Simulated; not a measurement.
# Cu: substituted relatives, part 4 of 4

What happens to the structure of Cu under Cu → Ba; Cu → Li? Each swap replaces an element on all its sites; cell and atoms are relaxed again.

DFT PBEsol, scalar-relativistic, plane waves, PAW. The steps go on from the part before.

## 10. The relaxation (Li)

input.yaml

```yaml
crystal:
  lattice:
    - [0.0, 2.1375554842, 2.1375554842]
    - [2.1375554842, 0.0, 2.1375554842]
    - [2.1375554842, 2.1375554842, 0.0]
  atoms:
    - { symbol: Li, position: [0.0, 0.0, 0.0] }
basis:
  ecutwfc: 420
kpoints:
  mp_grid: { grid: [16, 16, 16] }
hamiltonian:
  xc: pbesol
scf:
  occupations: { method: gaussian, width: 0.1 }
output:
  forces: true
  stress: true
  eigenvalues: true
relax:
  adjacent_minimum: "off"
  f_tol: 0.01
  max_steps: 60
  cell: { stress_tol: 0.1 }
```

Started as:

```sh
> dft run input.yaml --threads 1 --pin off --max-ram 2560MiB --backend cpu --events-out ev --progress --plain --runs-dir out
```

What it wrote:

```text
Warning: RAYON_NUM_THREADS=1 ignored (pool sized by the plan → 1); use --threads N
Engine: dft, aarch64-unknown-linux-gnu
Pseudopotentials: kind: paw
Pseudopotential: Li, paw, valence charge 3, recommended cutoff 420 eV (normal), Li.paw
Functional definition: PBEsol
  exchange = pbesol_x
  correlation = pbesol_c
Crystal: 1 atoms, lattice volume = 19.534 Å³
Basis set: ecut = 420 eV, 387 PW (Γ), exchange–correlation on 48×48×48 points (8 copies of the dense FFT grid, shifted against one another)
Bands: 6, of which v1, the nominal top of the filled ones, is band 2 counted from 1 (1 counted from 0)
Symmetry: 48 space group operations
Space group: Fm-3m (ITA 225), of the structure as read, at distance tolerance 2.7e-5 Å
k-points: 145 of 4096
Non-local potential: Li, projectors of the file, l = 0: 3, l = 1: 2, l = 2: 1
PAW form: soft (Blöchl's): semilocal exchange-correlation on the pseudo side does not see the compensation charge
PAW one-centre angular grid: Li, 110 points (default); XC on 64 Gauss nodes
Initial density: superposition of atomic densities (neutral atoms: chi_scale 0, normalization atom), corrected by the library's trained network
Initial wavefunctions: pseudopotential atomic-orbital guess
Functional: x = pbesol(κ = 0.804, μ = 0.12345679012345678), c = pbesol(β = 0.046)
SCF iter   1: F=—  HF=-203.001881 eV  |F-HF|=—  |Δ(HF+E_count)|=         —  Δρ=1.48e-3  dr2=1.33e-4  ethr=1.77e-3  ⟨swp⟩=4.1  Hψ=6641  notcnv=0
preconditioner: auto → none  [metal: Δε(μ)=0.035 eV  Ē_g=10.792 eV  σ=0.100 eV  W_gap=0.19  n_scr=0 (ndim 8)  ℏωp=8.4 eV  f_vac=0.000  D(μ)=0.44/eV (n_scr^D=0)]
SCF iter   2: F=—  HF=-203.001403 eV  |F-HF|=—  |Δ(HF+E_count)|=   4.78e-4  Δρ=5.76e-4  dr2=2.01e-5  ethr=4.44e-6  ⟨swp⟩=2.2  Hψ=2211  notcnv=0
SCF iter   3: F=—  HF=-203.001321 eV  |F-HF|=—  |Δ(HF+E_count)|=   8.20e-5  Δρ=2.46e-5  dr2=9.85e-8  ethr=6.69e-7  ⟨swp⟩=2.0  Hψ=1047  notcnv=0
iter 4 did not close the SCF: its close was put off for the readings that it lacked (scf_convergence_deferred on its scf_iter line)
SCF iter   4: F=-203.001321 eV  HF=-203.001321 eV  |F-HF|=5.64e-10  |Δ(HF+E_count)|=   1.33e-9  Δρ=2.14e-6  dr2=5.80e-10  ethr=3.28e-9  ⟨swp⟩=2.0  Hψ=1008  notcnv=0
iter 5 did not close the SCF: its close was put off for the readings that it lacked (scf_convergence_deferred on its scf_iter line)
SCF iter   5: F=-203.001321 eV  HF=-203.001321 eV  |F-HF|=5.68e-14  |Δ(HF+E_count)|=  3.79e-10  Δρ=2.29e-8  dr2=6.00e-14  ethr=1.93e-11  ⟨swp⟩=2.3  Hψ=1013  notcnv=0
SCF iter   6: F=-203.001321 eV  HF=-203.001321 eV  |F-HF|=2.84e-14  |Δ(HF+E_count)|=  2.27e-13  Δρ=1.12e-9  dr2=1.30e-16  ethr=1.00e-12  ⟨swp⟩=1.7  Hψ=2627  notcnv=0
SCF 1 converged in 6 iterations: F = -203.001321 eV  dr2 = 1.30e-16
relax step   1: F+E_penalty+E_count = -203.00132077 eV  Δ(F+E_penalty+E_count) = +0.000e0 eV  max|allowed force component| = 0.000e0 eV/Å  Δτ_max = 0.0000 Å  P = +0.466 GPa  Ω = 19.534 Å³  (6 SCF iters, dr2 threshold 1.00e-7 eV, accepted)
Crystal: 1 atoms, lattice volume = 19.836 Å³
Initial density: handed on by an earlier stage of this run
Initial wavefunctions: those handed on with the density
iter 1 solved again at ethr=8.61e-8 eV; its pass at ethr=3.10e-3 eV (dr2=2.58e-6 eV) is discarded
SCF iter   1: F=—  HF=-203.001981 eV  |F-HF|=—  |Δ(HF+E_count)|=         —  Δρ=1.03e-4  dr2=2.54e-6  ethr=8.61e-8  ⟨swp⟩=2.1  Hψ=8822  notcnv=0
preconditioner: auto → none  [metal: Δε(μ)=0.032 eV  Ē_g=10.684 eV  σ=0.100 eV  W_gap=0.17  n_scr=0 (ndim 8)  ℏωp=8.3 eV  f_vac=0.000  D(μ)=0.44/eV (n_scr^D=0)]
SCF iter   2: F=—  HF=-203.001979 eV  |F-HF|=—  |Δ(HF+E_count)|=   2.57e-6  Δρ=5.02e-5  dr2=6.03e-7  ethr=8.47e-8  ⟨swp⟩=1.0  Hψ=870  notcnv=0
SCF iter   3: F=-203.001978 eV  HF=-203.001978 eV  |F-HF|=2.87e-10  |Δ(HF+E_count)|=   7.15e-7  Δρ=1.55e-6  dr2=1.49e-10  ethr=3.33e-9  ⟨swp⟩=1.7  Hψ=2480  notcnv=0
SCF 2 converged in 3 iterations: F = -203.001978 eV  dr2 = 1.49e-10
relax step   2: F+E_penalty+E_count = -203.00197796 eV  Δ(F+E_penalty+E_count) = -6.572e-4 eV  max|allowed force component| = 0.000e0 eV/Å  Δτ_max = 0.0000 Å  P = +0.239 GPa  Ω = 19.836 Å³  energy of the carried Pulay correction = -7.007e-6 eV  (3 SCF iters, dr2 threshold 1.00e-7 eV, accepted)
Crystal: 1 atoms, lattice volume = 20.166 Å³
Basis set: ecut = 420 eV, 411 PW (Γ), exchange–correlation on 48×48×48 points (8 copies of the dense FFT grid, shifted against one another)
iter 1 solved again at ethr=9.50e-8 eV; its pass at ethr=3.10e-3 eV (dr2=2.85e-6 eV) is discarded
SCF iter   1: F=—  HF=-203.002226 eV  |F-HF|=—  |Δ(HF+E_count)|=         —  Δρ=1.06e-4  dr2=2.75e-6  ethr=9.50e-8  ⟨swp⟩=2.1  Hψ=8859  notcnv=0
preconditioner: auto → none  [metal: Δε(μ)=0.071 eV  Ē_g=10.571 eV  σ=0.100 eV  W_gap=0.35  n_scr=0 (ndim 8)  ℏωp=8.3 eV  f_vac=0.000  D(μ)=0.44/eV (n_scr^D=0)]
SCF iter   2: F=—  HF=-203.002223 eV  |F-HF|=—  |Δ(HF+E_count)|=   2.98e-6  Δρ=5.18e-5  dr2=6.54e-7  ethr=9.18e-8  ⟨swp⟩=1.0  Hψ=870  notcnv=0
SCF iter   3: F=-203.002223 eV  HF=-203.002223 eV  |F-HF|=3.22e-10  |Δ(HF+E_count)|=   8.03e-7  Δρ=1.81e-6  dr2=1.98e-10  ethr=3.33e-9  ⟨swp⟩=1.9  Hψ=2521  notcnv=0
SCF 3 converged in 3 iterations: F = -203.002223 eV  dr2 = 1.98e-10
relax step   3: F+E_penalty+E_count = -203.00222254 eV  Δ(F+E_penalty+E_count) = -2.446e-4 eV  max|allowed force component| = 0.000e0 eV/Å  Δτ_max = 0.0000 Å  P = +0.009 GPa  Ω = 20.166 Å³  energy of the carried Pulay correction = -1.443e-5 eV  (3 SCF iters, dr2 threshold 1.00e-7 eV, accepted)
Initial wavefunctions: pseudopotential atomic-orbital guess (no wavefunctions were taken with the density)
iter 1 solved again at ethr=2.52e-10 eV; its pass at ethr=3.10e-3 eV (dr2=7.56e-9 eV) is discarded
SCF iter   1: F=—  HF=-203.002238 eV  |F-HF|=—  |Δ(HF+E_count)|=         —  Δρ=3.25e-5  dr2=5.03e-9  ethr=2.52e-10  ⟨swp⟩=3.3  Hψ=9587  notcnv=0
SCF iter   2: F=—  HF=-203.002236 eV  |F-HF|=—  |Δ(HF+E_count)|=   1.91e-6  Δρ=1.63e-5  dr2=1.31e-9  ethr=1.68e-10  ⟨swp⟩=2.0  Hψ=1094  notcnv=0
SCF iter   3: F=-203.002236 eV  HF=-203.002236 eV  |F-HF|=7.63e-10  |Δ(HF+E_count)|=   5.53e-7  Δρ=6.44e-7  dr2=4.25e-12  ethr=1.33e-12  ⟨swp⟩=1.7  Hψ=2553  notcnv=0
SCF 4 converged in 3 iterations: F = -203.002236 eV  dr2 = 4.25e-12
relax step   4: F+E_penalty+E_count = -203.00223551 eV  Δ(F+E_penalty+E_count) = -1.297e-5 eV  max|allowed force component| = 0.000e0 eV/Å  Δτ_max = 0.0000 Å  P = +0.008 GPa  Ω = 20.166 Å³  stress off target by 7.68e-3 GPa  SCF on the basis re-selected at this cell (its energy is not comparable with the rows above)  (3 SCF iters)
basis re-selected at this cell: Δ(F+E_penalty+E_count) = -1.297e-5 eV, ΔP = -0.001 GPa vs the last step (what re-selecting the basis moved, of the pressure what is left beyond the Pulay correction that the steps carried, after the strain that the cell walked since its last selection, with what the two solves' SCF thresholds leave and, on support functions, any second-order correction that the steps lacked; it is no measure of the basis error at this ecutwfc). This SCF's stress stands 7.68e-3 GPa from its target on what of the cell is left free (relax.cell.stress_tol is 1.00e-1 GPa) and its largest allowed force component is 0.00e0 eV/Å (relax.f_tol is 1.00e-2 eV/Å): within both
SCF converged after 3 iterations
Free energy (F): -203.002236 eV
Harris-Foulkes:  -203.002236 eV  (|F-HF|=7.63e-10)
Internal energy: -203.000018 eV  (E = F + TS)
E sigma→0 (E₀):  -203.001127 eV
Entropy (-TS):   -0.002218 eV (-2.218 meV/atom)
Fermi energy:    1.014391 eV
--- Per-component energies (eV) ---
  E_band       = -90.095523
  E_kinetic    = 21.184348
  E_local      = -131.822698  (includes V_loc(G=0)·N_el)
  E_nonlocal   = -33.194805
  E_hartree    = 39.080961
  E_xc         = -9.898405
  E_vxc        = -12.815852  (∫ρ·V_xc dr)
  E_paw        = -19.589991  (= ΣΔE_a)
  E_vpaw       = -11.608430  (= ΣTr[D̂ρ^β])
  E_aug_tail   = 0.000008  (compensation charges beyond the density's cutoff)
  E_ewald      = -68.759436
  E_smearing   = -0.002218  (= −TS)
  E_closure    = 0.000000  (closes the sum)
  Σ components = -203.002236   (vs F -203.002236, Δ=0.00e0)
--- Forces (eV/Å), atoms counted from 1 ---
  atom   1  Li     0.00000000     0.00000000    -0.00000000
  max |Σ_I F_I| component: 2.16e-32 eV/Å
--- Stress (GPa, compression-positive) ---
        0.007680       0.000000       0.000000
        0.000000       0.007680       0.000000
        0.000000       0.000000       0.007680
  P = ⅓ Tr σ = 0.0077 GPa (0.077 kbar)
--- Band table (eV; the first three rows and the last of 145) ---
  k-point 0: bands = ["-44.8904", "-2.5333", "15.5045", "15.5045", "15.5045", "19.2997"]
  k-point 1: bands = ["-44.8896", "-2.4633", "14.7033", "15.3368", "15.3368", "18.6454"]
  k-point 2: bands = ["-44.8875", "-2.2534", "12.9298", "14.9630", "14.9630", "18.5609"]
  k-point 144: bands = ["-44.8647", "4.5471", "4.5471", "5.4417", "9.8028", "18.1900"]
--- Relaxed structure (3 steps of the walk, 3 accepted, 1 SCFs on fresh bases) ---
  F+E_penalty+E_count = -203.00223551 eV   max|allowed force component| = 0.000e0 eV/Å   (the final SCF, on the basis selected at the relaxed cell)
  cell:  # Å, volume = 20.1658 Å³
    - [-2.0381488131582354e-34, 2.16037073959319, 2.16037073959319]
    - [2.16037073959319, 6.2418307402970984e-34, 2.16037073959319]
    - [2.16037073959319, 2.16037073959319, 4.203681927138863e-34]
  atoms:
    - { symbol: Li, position: [0.0, 0.0, 0.0] }
```

Run time: 4.5 s. Hardware: 1 thread of Arm Neoverse V2, shared host; peak memory 0.27 GiB.

The steps of the relaxation:

```csv
step,energy from step 1 (eV/cell),largest force component (eV/Å),pressure (GPa),volume (Å³)
1,0.0000,0.0000,0.47,19.53
2,-0.0007,0.0000,0.24,19.84
3,-0.0009,0.0000,0.01,20.17
4,-0.0009,0.0000,0.01,20.17
```

Step 1 is the start. Step 4 repeats the geometry before it on a plane-wave basis chosen anew for that cell, so its energy need not be comparable with the rows above.

Lengths and angles in the start's conventional setting:

|  | before | after | change |
| --- | --- | --- | --- |
| a (Å) | 4.275 | 4.321 | +1.1 % |
| b (Å) | 4.275 | 4.321 | +1.1 % |
| c (Å) | 4.275 | 4.321 | +1.1 % |
| volume (Å³/atom) | 19.53 | 20.17 | +3.2 % |
| shortest distance (Å) | 3.023 | 3.055 | +1.1 % |
| space group (0.01 Å) | Fm-3m | Fm-3m | same |

The run keeps the 48 symmetry operations of the start, so it could not have lowered the symmetry.

## 11. The crystals compared

```tsv
swap	formula	volume (Å³/atom)	a (Å)	b (Å)	c (Å)	gap (eV)	space group
none	Cu	11.31	2.520	2.520	2.520	metal	Fm-3m (225)
Cu → Ca	Ca	40.58	3.857	3.857	3.857	metal	Fm-3m (225)
Cu → Au	Au	17.03	2.888	2.888	2.888	metal	Fm-3m (225)
Cu → Ba	Ba	58.49	4.357	4.357	4.357	metal	Fm-3m (225)
Cu → Li	Li	20.17	3.055	3.055	3.055	metal	Fm-3m (225)
```

Lengths are those of the computed cell. Rows of earlier swaps come from the sessions before.

## 12. Results

This closing draws on all 4 parts.

| quantity | value |
| --- | --- |
| Cu → Ba (Ba) | 58.49 Å³/atom, gap none (metal) |
| Cu → Li (Li) | 20.17 Å³/atom, gap none (metal) |
| step 6, run with n_extra_bands 4 (against step 5) | 0.0 meV/atom |

The volume per atom runs from +50.5 % (Au) to +417.0 % (Ba) against the relaxed parent. All of them are metals at this level.
